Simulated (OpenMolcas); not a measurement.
**Pt⁴⁺ among point charges: CASSCF and CASPT2 levels and susceptibility**

Aim: the splitting of the states of Pt⁴⁺ in the field of 5 point charges, its lowest levels with spin-orbit coupling and its magnetic susceptibility.

Method: state-averaged CASSCF and CASPT2, spin-orbit coupling by RASSI with atomic mean-field integrals. Code: OpenMolcas 26.06.

### Step 1. The system

```
Species                           : Pt⁴⁺ (platinum, Z = 78, 74 electrons)
Basis                             : ANO-RCC-VDZP [7s6p4d2f], 59 functions
Scalar Hamiltonian                : DKH2, point nucleus
Inactive shells                   : 1s 2s 2p 3s 3p 3d 4s 4p 4d 4f 5s 5p
Active space                      : 6 electrons in 5 orbitals (5d)
Some configurations of this space : 5d6
Orbitals                          : optimised for each spin and parity, averaged over all roots
```

The outer shells:

5d6
```
5d [↑↓][↑ ][↑ ][↑ ][↑ ]
```

The ion sits among 5 point charges of -2 e arranged as a square pyramid (C4v), 1.92 Å from the ion, with the axial distance 1.997 Å.

Each step is its own input file, run in one work folder so that later steps find the files of earlier ones. Labels, J, g values, rates, χT and fits are worked out afterwards by a script from the matrices that RASSI stores.

### Step 2. Basis and integrals

The input, a.inp:

```
&GATEWAY
Coord
1

Pt 0.0 0.0 0.0
Basis=ANO-RCC-VDZP
Group=NoSym
NoMove
AngMom=0.0 0.0 0.0
AMFI
XField
5 Angstrom 0
1.920000 0.000000 0.000000 -2.000000
0.000000 1.920000 0.000000 -2.000000
-1.920000 0.000000 0.000000 -2.000000
0.000000 -1.920000 0.000000 -2.000000
0.000000 0.000000 1.996800 -2.000000
&SEWARD
```

Launch:

```bash
> OMP_NUM_THREADS=1 MOLCAS_MEM=1689 MOLCAS_PROJECT=a pymolcas a.inp > a.log
```

Output:

```text
Basis set label: PT.ANO-RCC...7S6P4D2F.

      Electronic valence basis set:
      ------------------
      Associated Effective Charge  78.000000 au
      Associated Actual Charge     78.000000 au
      Nuclear Model: Point charge

      Shell  nPrim  nBasis  Cartesian Spherical Contaminant
         s      24       7        X
         p      21       6        X
         d      15       4                 X
         f      11       2                 X
                  Relativistic Douglas-Kroll-Hess integrals:
                    - DKH order of Hamiltonian: 2
                    - DKH order of Properties : 0
                  Atomic mean-field integrals
```

### Step 3. CASSCF: quintets, 5 roots

The input, a.inp:

```
&RASSCF
FileOrb=start.orb
Symmetry=1
Spin=5
nActEl=6 0 0
Inactive=34
Ras2=5
CIRoot=5 5 1
SDav=5
CIMx=300
Iter=120 100
PrWF=0.3
OrbListing=Nothing
MaxOrb=0
>>> COPY $Project.JobIph JOB001
```

Launch:

```bash
> OMP_NUM_THREADS=1 MOLCAS_MEM=1689 MOLCAS_PROJECT=a pymolcas a.inp > a.log
```

start.orb holds the contracted functions of the basis, ordered by shell, or the orbitals of the step before.

Output, shortened:

```text
[...]
      Number of active orbitals                  5
[...]
      Spin quantum number                      2.0
[...]
      Active orbitals                            5
[...]
      Number of CSFs                             5
      Number of root(s) required                 5
[...]
      Convergence after 10 iterations
[...]
      Natural orbitals and occupation numbers for root  1
      sym 1:   2.000000   1.000000   1.000000   1.000000   1.000000
      Natural orbitals and occupation numbers for root  2
      sym 1:   1.000000   1.000000   1.000000   2.000000   1.000000
      Natural orbitals and occupation numbers for root  3
      sym 1:   1.000000   2.000000   1.000000   1.000000   1.000000
::    RASSCF root number  1 Total energy: -18403.40429634
::    RASSCF root number  2 Total energy: -18403.39940981
::    RASSCF root number  3 Total energy: -18403.39940981
::    RASSCF root number  4 Total energy: -18403.36180675
::    RASSCF root number  5 Total energy: -18403.31118864
```

### Step 4. CASSCF: triplets, 45 roots

The input, a.inp:

```
&RASSCF
FileOrb=start.orb
Symmetry=1
Spin=3
nActEl=6 0 0
Inactive=34
Ras2=5
CIRoot=45 45 1
SDav=45
CIMx=300
Iter=120 100
PrWF=0.3
OrbListing=Nothing
MaxOrb=0
>>> COPY $Project.JobIph JOB002
```

Launch:

```bash
> OMP_NUM_THREADS=1 MOLCAS_MEM=1689 MOLCAS_PROJECT=a pymolcas a.inp > a.log
```

Output, shortened:

```text
[...]
      Number of active orbitals                  5
[...]
      Spin quantum number                      1.0
[...]
      Active orbitals                            5
[...]
      Number of CSFs                            45
      Number of root(s) required                45
[...]
      Convergence after  7 iterations
[...]
      Natural orbitals and occupation numbers for root  1
      sym 1:   1.006648   1.919778   1.050081   1.919778   0.103715
      Natural orbitals and occupation numbers for root  2
      sym 1:   1.971530   1.008064   0.995243   1.964003   0.061160
      Natural orbitals and occupation numbers for root  3
      sym 1:   0.995243   1.964003   1.971530   1.008064   0.061160
::    RASSCF root number  1 Total energy: -18403.35953874
::    RASSCF root number  2 Total energy: -18403.35286496
::    RASSCF root number  3 Total energy: -18403.35286496
[...]
::    RASSCF root number 27 Total energy: -18403.24236091
::    RASSCF root number 28 Total energy: -18403.23653018
::    RASSCF root number 29 Total energy: -18403.23653018
::    RASSCF root number 30 Total energy: -18403.23032190
```

### Step 5. CASSCF: singlets, 50 roots

The input, a.inp:

```
&RASSCF
FileOrb=start.orb
Symmetry=1
Spin=1
nActEl=6 0 0
Inactive=34
Ras2=5
CIRoot=50 50 1
SDav=50
CIMx=300
Iter=120 100
PrWF=0.3
OrbListing=Nothing
MaxOrb=0
>>> COPY $Project.JobIph JOB003
```

Launch:

```bash
> OMP_NUM_THREADS=1 MOLCAS_MEM=1689 MOLCAS_PROJECT=a pymolcas a.inp > a.log
```

Output, shortened:

```text
[...]
      Number of active orbitals                  5
[...]
      Spin quantum number                      0.0
[...]
      Active orbitals                            5
[...]
      Number of CSFs                            50
      Number of root(s) required                50
[...]
      Convergence after  7 iterations
[...]
      Natural orbitals and occupation numbers for root  1
      sym 1:   1.757416   1.757416   1.211595   0.074721   1.198851
      Natural orbitals and occupation numbers for root  2
      sym 1:   1.862365   1.862365   1.874139   0.068821   0.332310
      Natural orbitals and occupation numbers for root  3
      sym 1:   1.906417   1.073911   1.919540   0.119725   0.980407
::    RASSCF root number  1 Total energy: -18403.30969646
::    RASSCF root number  2 Total energy: -18403.30550690
::    RASSCF root number  3 Total energy: -18403.30206681
[...]
::    RASSCF root number 27 Total energy: -18403.20116617
::    RASSCF root number 28 Total energy: -18403.20027192
::    RASSCF root number 29 Total energy: -18403.20027192
::    RASSCF root number 30 Total energy: -18403.17840757
```

### Step 6. RASSI: spin-orbit coupling between the states

The input, a.inp:

```
&RASSI
NrOfJobIphs=3 5 45 50
1 2 3 4 5
1 2 3 4 5 6 7 8 9 10 11 12 13 14 15 16 17 18 19 20 21 22 23 24 25 26 27
28 29 30 31 32 33 34 35 36 37 38 39 40 41 42 43 44 45
1 2 3 4 5 6 7 8 9 10 11 12 13 14 15 16 17 18 19 20 21 22 23 24 25 26 27
28 29 30 31 32 33 34 35 36 37 38 39 40 41 42 43 44 45 46 47 48 49 50
IphNames
JOB001
JOB002
JOB003
EJob
SpinOrbit
DIPRint=1.0
SOCoupling=1000.0
Subsets=2
Property=9
'ANGMOM' 1 'ANGMOM' 2 'ANGMOM' 3 'MLTPL  1' 1 'MLTPL  1' 2 'MLTPL  1' 3
'AMFI' 1 'AMFI' 2 'AMFI' 3
SOProperty=3
'ANGMOM' 1 'ANGMOM' 2 'ANGMOM' 3
```

Output:

```text
SPIN-FREE ENERGIES:
  (Shifted by EMIN (a.u.) =     -18403.4042963442)

 SF State       Relative EMIN(au)   Rel lowest level(eV)    D:o, cm**(-1)      L_eff

     1             0.0000000000        0.0000000000              0.0000         1.9
     2             0.0048865387        0.1329694910           1072.4713         2.0
     3             0.0048865387        0.1329694910           1072.4713         2.0
     4             0.0424895967        1.1562008283           9325.3886         2.0
     6             0.0447576017        1.2179163886           9823.1581         3.7
     7             0.0514313859        1.3995193073          11287.8845         4.0
     8             0.0514313859        1.3995193073          11287.8845         4.0
     9             0.0599158774        1.6303940815          13150.0151         4.0
    10             0.0736827705        2.0050103274          16171.4989         4.0
    11             0.0736827705        2.0050103274          16171.4989         4.0
    12             0.0848856718        2.3098568020          18630.2515         3.8
    13             0.0918899985        2.5004542425          20167.5236         3.7
    14             0.0918899985        2.5004542425          20167.5236         3.7
     5             0.0931077069        2.5335897749          20434.7796         2.0
    15             0.0935464635        2.5455289510          20531.0756         4.7
    51             0.0945998872        2.5741940687          20762.2754         3.3
    16             0.0984304661        2.6784294319          21602.9903         4.2
    52             0.0987894396        2.6881975990          21681.7758         4.8
    17             0.0994015879        2.7048550006          21816.1269         4.2
    18             0.0994015879        2.7048550006          21816.1269         4.2
    53             0.1022295371        2.7818074204          22436.7900         4.9
    54             0.1022295371        2.7818074204          22436.7900         4.9
    55             0.1055586836        2.8723981112          23167.4532         5.0
    19             0.1060329855        2.8853045232          23271.5504         4.0
    20             0.1065555085        2.8995230982          23386.2309         3.7
    21             0.1070197336        2.9121553056          23488.1166         3.6
    22             0.1070197336        2.9121553056          23488.1166         3.6
    56             0.1124133000        3.0589217262          24671.8676         5.6
    23             0.1156778544        3.1477547758          25388.3544         3.6
    57             0.1209475579        3.2911507138          26544.9207         4.7
    58             0.1209475579        3.2911507138          26544.9207         4.7
    24             0.1253529677        3.4110280205          27511.7964         2.2
    25             0.1253529677        3.4110280205          27511.7964         2.2
    59             0.1260883225        3.4310380439          27673.1881         4.7
    26             0.1307797398        3.5586980127          28702.8352         2.7
    60             0.1363831054        3.7111733572          29932.6318         5.6
    61             0.1379274607        3.7531974079          30271.5786         4.9
    62             0.1380440569        3.7563701506          30297.1685         5.6
    63             0.1380440569        3.7563701506          30297.1685         5.6
    27             0.1424167076        3.8753560396          31256.8544         4.0
Eigenvalues of complex Hamiltonian:
   -----------------------------------
  (Shifted by EMIN (a.u.) =     -18403.4042963442)

 SO State       Relative EMIN(au)   Rel lowest level(eV)    D:o, cm**(-1)     J-value

     1            -0.0498443382        0.0000000000              0.0000         3.8
     2            -0.0487870537        0.0287701780            232.0471         3.7
     3            -0.0487870537        0.0287701782            232.0471         3.7
     4            -0.0466993390        0.0855797890            690.2475         3.3
     5            -0.0400109543        0.2675800075           2158.1783         3.3
     6            -0.0308878171        0.5158332183           4160.4755         2.7
     7            -0.0308878171        0.5158332183           4160.4755         2.7
     8            -0.0191525673        0.8351656321           6736.0651         1.5
     9            -0.0155580540        0.9329773215           7524.9696         1.8
    10            -0.0090066494        1.1112501243           8962.8367         2.5
    11            -0.0090066494        1.1112501242           8962.8367         2.5
    12            -0.0059404096        1.1946867582           9635.7985         2.7
    13            -0.0043795848        1.2371589660           9978.3600         2.1
    14             0.0000833075        1.3586004508          10957.8516         1.6
    15             0.0017379707        1.4036261305          11321.0082         1.7
    16             0.0017379707        1.4036261306          11321.0082         1.7
    17             0.0053655412        1.5023373546          12117.1679         1.6
    18             0.0130894832        1.7125165233          13812.3773         2.4
    19             0.0155452528        1.7793414181          14351.3564         3.0
    20             0.0155452528        1.7793414176          14351.3564         3.0
    21             0.0184575787        1.8585898430          14990.5380         3.6
    22             0.0224111142        1.9661710247          15858.2388         3.3
    23             0.0225082699        1.9688147642          15879.5620         2.7
    24             0.0225082699        1.9688147642          15879.5620         2.7
    25             0.0340228454        2.2821423274          18406.7192         3.2
    26             0.0382736026        2.3978113233          19339.6526         3.5
    27             0.0399876034        2.4444516595          19715.8323         2.6
    28             0.0421530918        2.5033776014          20191.1020         3.1
    29             0.0421530918        2.5033776018          20191.1020         3.1
    30             0.0480671807        2.6643081589          21489.0945         3.8
    31             0.0480671807        2.6643081603          21489.0945         3.8
    32             0.0488480238        2.6855559819          21660.4698         2.0
    33             0.0523968858        2.7821254372          22439.3550         3.1
    34             0.0529073345        2.7960154532          22551.3855         2.8
    35             0.0532119779        2.8043052231          22618.2470         2.9
    36             0.0536741121        2.8168805362          22719.6737         2.7
    37             0.0536741121        2.8168805360          22719.6737         2.7
    38             0.0605574454        3.0041855759          24230.3908         2.3
    39             0.0625654118        3.0588251265          24671.0885         2.6
    40             0.0634899190        3.0839822479          24873.9943         2.8
    41             0.0641730489        3.1025711602          25023.9240         2.7
Weights of the five most important spin-orbit-free states for each spin-orbit state.

 SO State  Total energy (au)           Spin-free states, spin, and weights
 -------------------------------------------------------------------------------------------------------
    1        -0.049844       1 2.0  0.4467    3 2.0  0.1218    2 2.0  0.1218    9 1.0  0.0855    8 1.0  0.0470
    2        -0.048787       1 2.0  0.3514    3 2.0  0.2828    9 1.0  0.0598    8 1.0  0.0543    6 1.0  0.0492
    3        -0.048787       1 2.0  0.3514    2 2.0  0.2828    9 1.0  0.0598    7 1.0  0.0543    6 1.0  0.0492
    4        -0.046699       2 2.0  0.2418    3 2.0  0.2418    1 2.0  0.1339    6 1.0  0.1078    8 1.0  0.0766
    5        -0.040011       2 2.0  0.2885    3 2.0  0.2885    1 2.0  0.1871   20 1.0  0.0330   12 1.0  0.0324
    6        -0.030888       3 2.0  0.4046    2 2.0  0.3278    4 2.0  0.0557    6 1.0  0.0491   20 1.0  0.0352
    7        -0.030888       2 2.0  0.4046    3 2.0  0.3278    4 2.0  0.0557    6 1.0  0.0491   20 1.0  0.0352
    8        -0.019153       1 2.0  0.4963   10 1.0  0.0674   11 1.0  0.0674   51 0.0  0.0610   14 1.0  0.0448
    9        -0.015558       1 2.0  0.6627   13 1.0  0.0426   14 1.0  0.0426   10 1.0  0.0232   11 1.0  0.0232
   10        -0.009007       2 2.0  0.3275    3 2.0  0.2463    1 2.0  0.2047    8 1.0  0.0459    6 1.0  0.0339
   11        -0.009007       3 2.0  0.3275    2 2.0  0.2463    1 2.0  0.2047    7 1.0  0.0459    6 1.0  0.0339
   12        -0.005940       2 2.0  0.4244    3 2.0  0.4244    8 1.0  0.0441    7 1.0  0.0441   23 1.0  0.0097
```

These steps took 19 s in all on 1 thread, shared host.

Spin-free states:

```csv
state,degeneracy,E (cm-1),free-ion L (%)
quintet,1,0,D (100)
quintet,2,1072,D (100)
quintet,1,9325,D (100)
triplet,1,9823,G (40)
triplet,2,11288,H (43)
triplet,1,13150,H (46)
triplet,2,16171,H (51)
triplet,1,18630,G (44)
triplet,2,20168,G (38)
quintet,1,20435,D (100)
triplet,1,20531,H (77)
singlet,1,20762,D (51)
triplet,1,21603,H (62)
singlet,1,21682,G (51)
triplet,2,21816,H (60)
singlet,2,22437,I (50)
singlet,1,23167,I (52)
triplet,1,23272,H (53)
triplet,1,23386,F (50)
triplet,2,23488,F (53)
singlet,1,24672,I (83)
triplet,1,25388,G (82)
singlet,2,26545,I (44)
triplet,2,27512,P (61)
```

With spin-orbit coupling:

```csv
E (cm-1),Degeneracy,2S+1,g
0.0,1,5,
232.0,2,5,0.00 0.00 2.54
690.2,1,5,
2158,1,5,
4160,2,5,0.00 0.00 8.74
6736,1,5,
7525,1,5,
8963,2,5,0.00 0.00 3.55
9636,1,5,
9978,1,5,
10958,1,5,
11321,2,5,0.00 0.00 3.53
12117,1,5,
13812,1,5,
14351,2,5,0.00 0.00 0.63
14991,1,3,
15858,1,3,
15880,2,5,0.00 0.00 2.74
18407,1,3,
19340,1,3,
19716,1,3,
20191,2,3,0.00 0.00 1.31
21489,2,3,0.00 0.00 1.97
21660,1,3,
```

The table of states holds 24 of 76 computed; the rest, higher up, is left out. Principal g values are given for doublets only; a zero marks a field direction without first-order Zeeman splitting.

Powder χT (cm³ K/mol): 0.05 at 2 K, 0.14 at 5 K, 0.27 at 10 K, 0.54 at 20 K, 1.36 at 50 K, 2.49 at 100 K, 3.14 at 150 K, 3.48 at 200 K, 3.68 at 250 K, 3.79 at 300 K.

Orbitals of the lowest block (energies include the constant potential of the surroundings):

```csv
shell,space,energy (hartree),mean occupation,⟨r²⟩ (bohr²)
1s,inactive,-2889.4017,2.000,0.000375
2s,inactive,-512.8096,2.000,0.00612
2p,inactive,-446.5753,6.000,0.00512
3s,inactive,-122.3087,2.000,0.0398
3p,inactive,-102.5605,6.000,0.0407
3d,inactive,-80.0532,10.000,0.0340
4s,inactive,-26.9568,2.000,0.195
4p,inactive,-20.3291,6.000,0.220
4d,inactive,-11.9009,10.000,0.253
4f,inactive,-2.5419,14.000,0.317
5s,inactive,-3.5643,2.000,1.04
5p,inactive,-1.6847,6.000,1.34
5d,RAS2,,6.000,2.51
```

### Step 7. CASPT2: IPEA 0.25, imaginary shift 0.1 (closed shells correlated: 4f 5s 5p)

The input, a.inp:

```
>>> COPY JOB001 $Project.JobIph
&CASPT2
Multistate=5 1 2 3 4 5
NoMult
Frozen=23
IPEA=0.25
Imaginary=0.1
MaxIter=60
WThr=0.0 0.3 0.05
PrWF=0.5
NoMix
>>> COPY JOB002 $Project.JobIph
&CASPT2
Multistate=45 1 2 3 4 5 6 7 8 9 10 11 12 13 14 15 16 17 18 19 20 21 22
23 24 25 26 27 28 29 30 31 32 33 34 35 36 37 38 39 40 41 42 43 44 45
NoMult
Frozen=23
IPEA=0.25
Imaginary=0.1
MaxIter=60
WThr=0.0 0.3 0.05
PrWF=0.5
NoMix
>>> COPY JOB003 $Project.JobIph
&CASPT2
Multistate=50 1 2 3 4 5 6 7 8 9 10 11 12 13 14 15 16 17 18 19 20 21 22
23 24 25 26 27 28 29 30 31 32 33 34 35 36 37 38 39 40 41 42 43 44 45 46
47 48 49 50
NoMult
Frozen=23
IPEA=0.25
Imaginary=0.1
MaxIter=60
WThr=0.0 0.3 0.05
PrWF=0.5
NoMix
```

Output, shortened:

```text
[...]
      Active orbitals                            5
[...]
      E2 (Variational):          -0.2738303667
      Total energy:          -18403.6781267109
[...]
::    CASPT2 Root  1     Total energy: -18403.67812671
::    CASPT2 Root  2     Total energy: -18403.66932193
[...]
::    CASPT2 Root 27     Total energy: -18403.47828189
::    CASPT2 Root 28     Total energy: -18403.48086184
::    CASPT2 Root 29     Total energy: -18403.48086184
::    CASPT2 Root 30     Total energy: -18403.46716439
```

This run: 17 s of run time, 1 thread, shared host.

SS-CASPT2: lowest energy less the reference's lowest, -0.2738 hartree; reference weights 0.938 to 0.953.

States without spin-orbit coupling:

```csv
state,degeneracy,E (cm-1),free-ion L (%)
quintet,1,0,D (100)
quintet,2,1933,D (100)
triplet,1,9141,G (40)
quintet,1,10473,D (100)
triplet,2,10898,H (43)
triplet,1,12203,H (46)
triplet,2,14718,H (51)
singlet,1,18015,D (51)
triplet,1,18421,G (44)
triplet,2,19425,G (38)
triplet,1,19861,H (77)
triplet,2,21353,H (60)
singlet,1,21526,I (52)
singlet,2,21613,I (50)
triplet,1,21817,F (50)
singlet,1,21873,G (51)
triplet,1,22018,H (53)
triplet,1,22038,H (62)
triplet,2,22065,F (53)
quintet,1,22130,D (100)
singlet,1,23203,I (83)
triplet,1,23850,G (82)
singlet,2,23956,I (44)
singlet,1,24868,I (47)
```

With spin-orbit coupling:

| E (cm-1) | Degeneracy | 2S+1 | g |
| --- | --- | --- | --- |
| 0 | 1 | 5 |  |
| 260 | 2 | 5 | 0.00 0.00 2.52 |
| 820 | 1 | 5 |  |
| 2430 | 1 | 5 |  |
| 4670 | 2 | 5 | 0.00 0.00 8.52 |
| 6170 | 1 | 5 |  |
| 7230 | 1 | 5 |  |
| 9230 | 2 | 5 | 0.00 0.00 3.22 |
| 10000 | 1 | 5 |  |
| 10260 | 1 | 5 |  |
| 11000 | 1 | 5 |  |
| 11520 | 2 | 5 | 0.00 0.00 3.50 |
| 12650 | 1 | 5 |  |
| 14030 | 1 | 5 |  |
| 14380 | 2 | 5 | 0.00 0.00 0.05 |
| 14680 | 1 | 3 |  |
| 15710 | 1 | 3 |  |
| 15980 | 2 | 3 | 0.00 0.00 2.55 |
| 17500 | 1 | 3 |  |
| 18680 | 1 | 3 |  |
| 18910 | 1 | 3 |  |
| 19750 | 2 | 3 | 0.00 0.00 1.82 |
| 20550 | 2 | 3 | 0.00 0.00 3.21 |
| 21260 | 1 | 3 |  |

Powder χT (cm³ K/mol): 0.05 at 2 K, 0.12 at 5 K, 0.24 at 10 K, 0.48 at 20 K, 1.19 at 50 K, 2.25 at 100 K, 2.91 at 150 K, 3.28 at 200 K, 3.50 at 250 K, 3.63 at 300 K.

### Step 8. The methods side by side

A. CASSCF
B. SS-CASPT2, IPEA 0.25, imaginary shift 0.1 (closed shells correlated: 4f 5s 5p)

```csv
method,ground state,first state of that spin (cm-1),first gap with spin-orbit (cm-1),χT at 300 K
A,quintet,quintet 1072,232.0,3.79
B,quintet,quintet 1933,258.1,3.63
```

### Step 9. Summary of results

| quantity | value |
| --- | --- |
| method | SS-CASPT2, IPEA 0.25, imaginary shift 0.1 (closed shells correlated: 4f 5s 5p) |
| spin-free ground state | quintet, 1-fold in its orbital part |
| first state of the same spin within the active space | quintet at 1930 cm⁻¹ |
| lowest level | 1-fold |
| next level | 258.1 cm⁻¹ |
| χT at 300 K | 3.63 cm³ K/mol |
| effective moment at 300 K | 5.39 μB |

Cost by method:

```csv
method,time of its own steps,time with the reference
A. CASSCF,19 s,19 s
"B. SS-CASPT2, IPEA 0.25, imaginary shift 0.1, +4f 5s 5p",17 s,36 s
```

Times are of one thread on a shared host.

**Reading.** The spin-free ground state (quintet) comes to 100 % from free-ion D terms and keeps the highest spin of the shell. χT at 300 K is 3.63, against 3.01 cm³ K/mol for the spin alone, so orbital moment adds to it. An active space of the d shell alone favours high spin; real ions in strong fields can be low spin. The field of point charges can differ much from that of real complexes. With metal d orbitals alone active, the gaps between spin states are rough; where two lie within a few thousand cm-1, their order is open. This is an electrostatic model: the charges have no orbitals.
